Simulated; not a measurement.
# C6H20Ga2N2: a spread of methods and bases, part 2 of 2

Gaussian basis; the settings change from run to run.

**6. B2PLYP/6-31G**

Options: high accuracy.

in.yaml reads:

```yaml
crystal:
  periodic: [false, false, false]
  atoms:
    - {symbol: C, position_ang: [-2.325755, -0.698929, 1.095522]}
    - {symbol: Ga, position_ang: [-0.355876, -0.832640, 1.157864]}
    - {symbol: N, position_ang: [0.481305, 1.009087, 0.976796]}
    - {symbol: C, position_ang: [1.714107, 1.149816, 1.747214]}
    - {symbol: C, position_ang: [-0.414691, 2.120108, 1.276211]}
    - {symbol: Ga, position_ang: [0.819094, 0.697255, -1.001751]}
    - {symbol: C, position_ang: [-0.597168, 1.552290, -2.081245]}
    - {symbol: N, position_ang: [0.380082, -1.260664, -0.686363]}
    - {symbol: C, position_ang: [-0.590575, -1.827253, -1.615664]}
    - {symbol: C, position_ang: [1.568966, -2.107769, -0.639653]}
    - {symbol: H, position_ang: [-2.776512, -1.688000, 0.982731]}
    - {symbol: H, position_ang: [-2.674771, -0.077085, 0.267460]}
    - {symbol: H, position_ang: [-2.712935, -0.268050, 2.022142]}
    - {symbol: H, position_ang: [0.454900, -1.655593, 2.231384]}
    - {symbol: H, position_ang: [2.230600, 2.085314, 1.500066]}
    - {symbol: H, position_ang: [1.509746, 1.147506, 2.824821]}
    - {symbol: H, position_ang: [2.396143, 0.325449, 1.534771]}
    - {symbol: H, position_ang: [0.048044, 3.082272, 1.023111]}
    - {symbol: H, position_ang: [-0.670028, 2.147491, 2.342981]}
    - {symbol: H, position_ang: [-1.341164, 2.030889, 0.708956]}
    - {symbol: H, position_ang: [2.365470, 0.832054, -1.280323]}
    - {symbol: H, position_ang: [-0.482418, 2.639047, -2.077173]}
    - {symbol: H, position_ang: [-0.541910, 1.222638, -3.121641]}
    - {symbol: H, position_ang: [-1.599165, 1.321599, -1.711142]}
    - {symbol: H, position_ang: [-0.173945, -1.901822, -2.627990]}
    - {symbol: H, position_ang: [-0.892125, -2.836401, -1.308041]}
    - {symbol: H, position_ang: [-1.485436, -1.206731, -1.663187]}
    - {symbol: H, position_ang: [2.306098, -1.697545, 0.051890]}
    - {symbol: H, position_ang: [1.319687, -3.121289, -0.302556]}
    - {symbol: H, position_ang: [2.040243, -2.183052, -1.627190]}
basis:
  gaussian: {orbitals: 6-31G}
hamiltonian: {xc: {name: B2PLYP}}
accuracy: high
```

On the command line:

```console
> dft run in.yaml --threads 11 --pin off --events-out ev --progress --plain --max-ram 110592MiB --backend cpu
```

Output, shortened:

```text
Functional definition: B2PLYP
  name "B2PLYP"
  cite "Grimme, J. Chem. Phys. 124, 034108 (2006) doi:10.1063/1.2148954"
  cite "Becke, Phys. Rev. A 38, 3098 (1988) doi:10.1103/PhysRevA.38.3098"
  cite "Lee, Yang & Parr, Phys. Rev. B 37, 785 (1988) doi:10.1103/PhysRevB.37.785"
[...]
4455 factors; integrals over basis functions are off by at most 1.6e-8 eV
[...]
mean field -114219.72069841 eV, -4197.4973147592 hartree, gradient 5.0e-8 eV, S^2 0.000000; 0 other end points of the search recorded, 0 dependent functions left out
26 core orbitals not correlated: weight in the atoms' cores, before any rotation towards them, 1.000 or more for the frozen orbitals, at most 0.000 for the correlated occupied ones
reference -114219.72073915 eV, -4197.4973162563 hartree; 40, 40 occupied and 104, 104 virtual orbitals, 4455 factors
second order -40.79821584 eV of doubles, -0.00000000 eV of singles
Total energy: -114230.73625743 eV, -4197.9021290864 hartree
```

It took 12 s on 11 threads of AMD EPYC 7R13, shared host.

**7. MP2/def2-mTZVPP**

Set apart from the defaults: charge -1, multiplicity 2, relativity set to scalar, correlated electrons set to all.

in.yaml, as its differences from that of step 6:

```diff
@@ -34,4 +34,6 @@
 basis:
-  gaussian: {orbitals: 6-31G}
-hamiltonian: {xc: {name: B2PLYP}}
-accuracy: high
+  gaussian: {orbitals: def2-mTZVPP}
+total_charge: -1
+magnetization: {spin_polarized: true, initial_magnetization: 1}
+hamiltonian: {xc: {name: HF}, pseudopotentials: {relativity: scalar}}
+correlation: {method: mp2, electrons: all}
```

On the command line:

```console
> dft run in.yaml --threads 11 --pin off --events-out ev --progress --plain --max-ram 110592MiB --backend cuda --devices 0, --max-vram 75GiB
```

Output, shortened:

```text
Functional definition: HF
  name "HF"
  cite "Fock, Z. Phys. 61, 126 (1930) doi:10.1007/BF01340294"
  parent pbe
[...]
3116 factors; integrals over basis functions are off by at most 1.6e-3 eV
[...]
mean field -114956.53146413 eV, -4224.5746109713 hartree, gradient 2.2e-6 eV, S^2 0.759079; 14 other end points of the search recorded, 0 dependent functions left out
reference -114956.53146413 eV, -4224.5746109713 hartree; 67, 66 occupied and 267, 268 virtual orbitals, 3116 factors
second order -59.90448719 eV of doubles, -0.00000000 eV of singles
Total energy: -115016.43595132 eV, -4226.7760602708 hartree
Relativity: scalar
```

Wall time 15 s (1 × H100 with 11 threads of AMD EPYC 7R13, shared host).

⟨S²⟩ 0.759.

**8. revPBE/aug-cc-pVTZ**

Options: a point charge of 0.50 e beside it, D3(BJ) with three-body dispersion.

in.yaml, as its differences from that of step 7:

```diff
@@ -34,6 +34,4 @@
 basis:
-  gaussian: {orbitals: def2-mTZVPP}
-total_charge: -1
-magnetization: {spin_polarized: true, initial_magnetization: 1}
-hamiltonian: {xc: {name: HF}, pseudopotentials: {relativity: scalar}}
-correlation: {method: mp2, electrons: all}
+  gaussian: {orbitals: aug-cc-pVTZ, point_charges: [{charge: 0.50, position_ang: [7.191, -0.193, -0.474]}]}
+hamiltonian: {xc: {name: revPBE}, dispersion: d3bjatm}
+output: {forces: true}
```

The command is unchanged.

Output, shortened:

```text
Functional definition: revPBE
  name "revPBE"
  cite "Zhang & Yang, Phys. Rev. Lett. 80, 890 (1998) doi:10.1103/PhysRevLett.80.890"
  cite "Perdew, Burke & Ernzerhof, Phys. Rev. Lett. 77, 3865 (1996) doi:10.1103/PhysRevLett.77.3865"
[...]
3746 factors; their error is unknown
[...]
mean field -114280.66193373 eV, -4199.7368638498 hartree, gradient 2.8e-5 eV, S^2 0.000000; 0 other end points of the search recorded, 0 dependent functions left out
[...]
reference -114280.66208131 eV, -4199.7368692734 hartree; 66, 66 occupied and 880, 880 virtual orbitals, 3746 factors
Total energy: -114282.83264878 eV, -4199.8166361565 hartree
Atom 0 at    -2.325755    -0.698929     1.095522 Å, force    -0.015100     0.012517    -0.017390 eV/Å
Atom 1 at    -0.355876    -0.832640     1.157864 Å, force    -0.196633    -0.238437     0.344652 eV/Å
[...]
Atom 20 at     2.365470     0.832054    -1.280323 Å, force     0.209051    -0.002725    -0.012546 eV/Å
Atom 21 at    -0.482418     2.639047    -2.077173 Å, force     0.019916     0.219484     0.005295 eV/Å
Atom 22 at    -0.541910     1.222638    -3.121641 Å, force     0.006808    -0.071135    -0.209794 eV/Å
Atom 23 at    -1.599165     1.321599    -1.711142 Å, force    -0.163647    -0.055395     0.084511 eV/Å
Atom 24 at    -0.173945    -1.901822    -2.627990 Å, force     0.080179    -0.011855    -0.210190 eV/Å
Atom 25 at    -0.892125    -2.836401    -1.308041 Å, force    -0.063569    -0.195456     0.065845 eV/Å
Atom 26 at    -1.485436    -1.206731    -1.663187 Å, force    -0.153280     0.107770    -0.004584 eV/Å
Atom 27 at     2.306098    -1.697545     0.051890 Å, force     0.132330     0.090975     0.164745 eV/Å
Atom 28 at     1.319687    -3.121289    -0.302556 Å, force    -0.038208    -0.211515     0.066161 eV/Å
Atom 29 at     2.040243    -2.183052    -1.627190 Å, force     0.098676    -0.031442    -0.234473 eV/Å
Dipole moment:    -0.242732     0.014285     0.004111 e Å
```

Wall time 6 s (1 × H100 with 11 threads of AMD EPYC 7R13, shared host).

Largest force 0.463 eV/Å, dipole 1.17 D.

**9. revPBE0/aug-pcseg-2**

Set apart from the defaults: charge +1, multiplicity 2, the search for lower states set to full.

in.yaml, as its differences from that of step 8:

```diff
@@ -34,4 +34,7 @@
 basis:
-  gaussian: {orbitals: aug-cc-pVTZ, point_charges: [{charge: 0.50, position_ang: [7.191, -0.193, -0.474]}]}
-hamiltonian: {xc: {name: revPBE}, dispersion: d3bjatm}
+  gaussian: {orbitals: aug-pcseg-2}
+total_charge: 1
+magnetization: {spin_polarized: true, initial_magnetization: 1}
+hamiltonian: {xc: {name: revPBE0}}
+scf: {lower_state_search: full}
 output: {forces: true}
```

The command is unchanged.

Output, shortened:

```text
Functional definition: revPBE0
  name "revPBE0"
  cite "Zhang & Yang, Phys. Rev. Lett. 80, 890 (1998) doi:10.1103/PhysRevLett.80.890"
  cite "Adamo & Barone, J. Chem. Phys. 110, 6158 (1999) doi:10.1063/1.478522"
  cite "Perdew, Burke & Ernzerhof, Phys. Rev. Lett. 77, 3865 (1996) doi:10.1103/PhysRevLett.77.3865"
[...]
3764 factors; their error is unknown
[...]
mean field -114271.80108106 eV, -4199.4112335201 hartree, gradient 2.1e-5 eV, S^2 0.758296; 8 other end points of the search recorded, 2 dependent functions left out
[...]
reference -114271.80117026 eV, -4199.4112367982 hartree; 66, 65 occupied and 878, 879 virtual orbitals, 3764 factors
Total energy: -114271.80117026 eV, -4199.4112367982 hartree
Atom 0 at    -2.325755    -0.698929     1.095522 Å, force    -0.350168     0.259467    -0.332025 eV/Å
[...]
Atom 20 at     2.365470     0.832054    -1.280323 Å, force    -0.102397    -0.201813     0.282165 eV/Å
Atom 21 at    -0.482418     2.639047    -2.077173 Å, force     0.146609    -0.030974     0.129724 eV/Å
Atom 22 at    -0.541910     1.222638    -3.121641 Å, force     0.143300    -0.124268     0.061802 eV/Å
Atom 23 at    -1.599165     1.321599    -1.711142 Å, force     0.035146     0.046714    -0.065520 eV/Å
Atom 24 at    -0.173945    -1.901822    -2.627990 Å, force     0.044241    -0.037565     0.112971 eV/Å
Atom 25 at    -0.892125    -2.836401    -1.308041 Å, force     0.114218     0.053326    -0.015666 eV/Å
Atom 26 at    -1.485436    -1.206731    -1.663187 Å, force     0.060132    -0.051370    -0.003620 eV/Å
Atom 27 at     2.306098    -1.697545     0.051890 Å, force    -0.031274    -0.035101    -0.041926 eV/Å
Atom 28 at     1.319687    -3.121289    -0.302556 Å, force    -0.043712     0.073455    -0.095950 eV/Å
Atom 29 at     2.040243    -2.183052    -1.627190 Å, force    -0.118885    -0.024350     0.042265 eV/Å
Dipole moment:     0.019922    -0.005792     0.006730 e Å
```

Wall time 28 s (1 × H100 with 11 threads of AMD EPYC 7R13, shared host); peak host memory 2.9 GiB.

Largest force 1.197 eV/Å, ⟨S²⟩ 0.758.

**10. wPBEh/pcseg-2**

This run has density fitting with def2-universal-jkfit.

in.yaml, as its differences from that of step 9:

```diff
@@ -34,7 +34,4 @@
 basis:
-  gaussian: {orbitals: aug-pcseg-2}
-total_charge: 1
-magnetization: {spin_polarized: true, initial_magnetization: 1}
-hamiltonian: {xc: {name: revPBE0}}
-scf: {lower_state_search: full}
+  gaussian: {orbitals: pcseg-2, fitting: {mean_field: def2-universal-jkfit}}
+hamiltonian: {xc: {name: wPBEh}}
 output: {forces: true}
```

The command is unchanged.

Output, shortened:

```text
Functional definition: wPBEh
  name "wPBEh"
  cite "Heyd, Scuseria & Ernzerhof, J. Chem. Phys. 118, 8207 (2003) doi:10.1063/1.1564060"
  cite "Krukau, Vydrov, Izmaylov & Scuseria, J. Chem. Phys. 125, 224106 (2006) doi:10.1063/1.2404663"
  cite "Heyd & Scuseria, J. Chem. Phys. 120, 7274 (2004) doi:10.1063/1.1668634"
  cite "Ernzerhof & Perdew, J. Chem. Phys. 109, 3313 (1998) doi:10.1063/1.476928"
  cite "Perdew, Burke & Ernzerhof, Phys. Rev. Lett. 77, 3865 (1996) doi:10.1103/PhysRevLett.77.3865"
  parent pbe
[...]
1496 factors; integrals over basis functions are off by at most 1.2e0 eV
1496 factors; integrals over basis functions are off by at most 1.8e-7 eV
[...]
mean field -114267.33919654 eV, -4199.2472622884 hartree, gradient 1.9e-5 eV, S^2 0.000000; 0 other end points of the search recorded, 0 dependent functions left out
[...]
Atom 20 at     2.365470     0.832054    -1.280323 Å, force    -0.047943    -0.000695     0.004410 eV/Å
Atom 21 at    -0.482418     2.639047    -2.077173 Å, force    -0.003880    -0.035763    -0.004157 eV/Å
Atom 22 at    -0.541910     1.222638    -3.121641 Å, force    -0.002068     0.013933     0.032664 eV/Å
Atom 23 at    -1.599165     1.321599    -1.711142 Å, force     0.034628     0.011592    -0.017793 eV/Å
Atom 24 at    -0.173945    -1.901822    -2.627990 Å, force    -0.016285    -0.001792     0.035078 eV/Å
Atom 25 at    -0.892125    -2.836401    -1.308041 Å, force     0.011142     0.033749    -0.015323 eV/Å
Atom 26 at    -1.485436    -1.206731    -1.663187 Å, force     0.032015    -0.028663    -0.002827 eV/Å
Atom 27 at     2.306098    -1.697545     0.051890 Å, force    -0.024467    -0.022906    -0.029572 eV/Å
Atom 28 at     1.319687    -3.121289    -0.302556 Å, force     0.011777     0.033359    -0.014295 eV/Å
Atom 29 at     2.040243    -2.183052    -1.627190 Å, force    -0.015039    -0.001551     0.035055 eV/Å
Dipole moment:    -0.018232     0.005324    -0.006156 e Å
```

Wall time 3.8 s (1 × H100 with 11 threads of AMD EPYC 7R13, shared host).

Largest force 0.106 eV/Å, dipole 0.10 D.

**11. All runs side by side**

```tsv
level	charge	multiplicity	geometry	functions	energy (eV)	time
SVWN5/def2-TZVPP	0	1	scaled	624	-114032.227	15 s
PBE-QIDH/aug-cc-pVTZ	-1	2	relaxed	946	-114246.701	3.4 min
B97/ANO-RCC-VTZP	0	3	relaxed	606	-115315.702	3.8 min
B2GP-PLYP/def2-SVP	0	1	relaxed	276	-114224.954	8.1 s
B2PLYP/6-31G	0	1	relaxed	170	-114230.736	12 s
MP2/def2-mTZVPP	-1	2	relaxed	334	-115016.436	15 s
revPBE/aug-cc-pVTZ	0	1	relaxed, point charge	946	-114282.833	6 s
revPBE0/aug-pcseg-2	1	2	relaxed	946	-114271.801	28 s
wPBEh/pcseg-2	0	1	relaxed	606	-114267.339	3.8 s
```

**12. Outcome**

What follows sums up all 2 parts.

```
                                         quantity                      value
                                             runs                          9
                                         quickest       wPBEh/pcseg-2, 3.8 s
                                          slowest  B97/ANO-RCC-VTZP, 3.8 min
spread of total energies, same state and geometry                    42.4 eV
```

What this shows: Run time spans a factor of 60, from wPBEh/pcseg-2 to B97/ANO-RCC-VTZP. The jobs differ in tasks and options as well as level. Total energies at one charge and spin differ by 42 eV between levels, so only differences within one level mean anything. At the PBE0-D4/def2-TZVP geometry and in the same state, runs without warnings or point charges leave forces up to 0.11 eV/Å (wPBEh/pcseg-2), against 2.8 eV/Å where the atoms were moved.
